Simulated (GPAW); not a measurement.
MoRu: relaxation of cell and atoms with PBEsol

MoRu:

```
Ru Mo
1.0
     2.77741    0.00000    0.00000
    -1.38871    2.40531    0.00000
     0.00000    0.00000    4.46371
Ru Mo
1 1
Cartesian
  0.0000 1.6035 2.2319
  1.3887 0.8018 0.0000
```

The cell comes from a database or a generator and needn't be the stable form of this composition.

```
Program             : GPAW 26.7.0
Task                : relaxation of cell and atoms
Functional          : PBEsol
Potentials or basis : PAW data sets generated in the run's folder for this functional
Cutoff              : 600 eV
Basis               : pw
k mesh              : 8 × 8 × 5
Occupations         : fermi-dirac, width 0.05 eV
Spin                : no spin polarisation
Maxiter             : 150
Optimizer           : BFGS
Fmax                : 0.02 eV/Å
Max steps           : 60
Convergence         : density=1e-05 forces=0.0001
```

| Quantity | Value |
| --- | --- |
| Relaxed volume | 14.25 Å³/atom |
| Relaxed cell | a = 2.739 Å, b = 2.739 Å, c = 4.386 Å, α = 90.00°, β = 90.00°, γ = 120.00° |
| Space group after relaxing (to 0.05 Å) | P-6m2 (No. 187) |
| Energy gained by relaxing | 26.2 meV/atom |
| Ionic steps | 4 |
| Pressure after relaxing | 0.0 GPa |
| Band gap on the k mesh | none (metal or under the smearing width) |

Stress tensor (GPa, compression positive):
```
 0.12  0.00  0.00
 0.00  0.12  0.00
 0.00  0.00 -0.20
```

Step by step:
```
step  energy change (eV)  largest force (eV/Å)  pressure (GPa)  volume (Å³)
   1              0.0000                0.0000          -12.35        29.82
   2             -0.0416                0.0000           -5.94        29.09
   3             -0.0523                0.0000            0.40        28.47
   4             -0.0524                0.0000            0.01        28.50
```

Final structure:
```xyz
2
Lattice="2.7394 0.0000 0.0000 -1.3697 2.3724 0.0000 0.0000 0.0000 4.3856" Properties=species:S:1:pos:R:3 pbc="T T T"
Ru    0.0000    1.5816    2.1928
Mo    1.3697    0.7908    0.0000
```

Levels at points of the mesh, in eV from the Fermi level:
| k point | band 12 | band 13 | band 14 | band 15 | band 16 | band 17 | band 18 | band 19 |
| --- | --- | --- | --- | --- | --- | --- | --- | --- |
| (0.00, 0.00, 0.00) | -1.94 | -1.48 | -0.45 | -0.45 | -0.40 | -0.40 | 1.71 | 2.97 |
| (0.50, 0.50, 0.00) | -2.04 | -1.13 | -1.04 | -0.43 | 1.85 | 3.56 | 4.64 | 5.16 |

It took 57 s on 1 thread of Arm Neoverse V1, on a shared host, peak memory 0.2 GiB.

Caveat: the real-space grid changes only in steps as the cell moves.
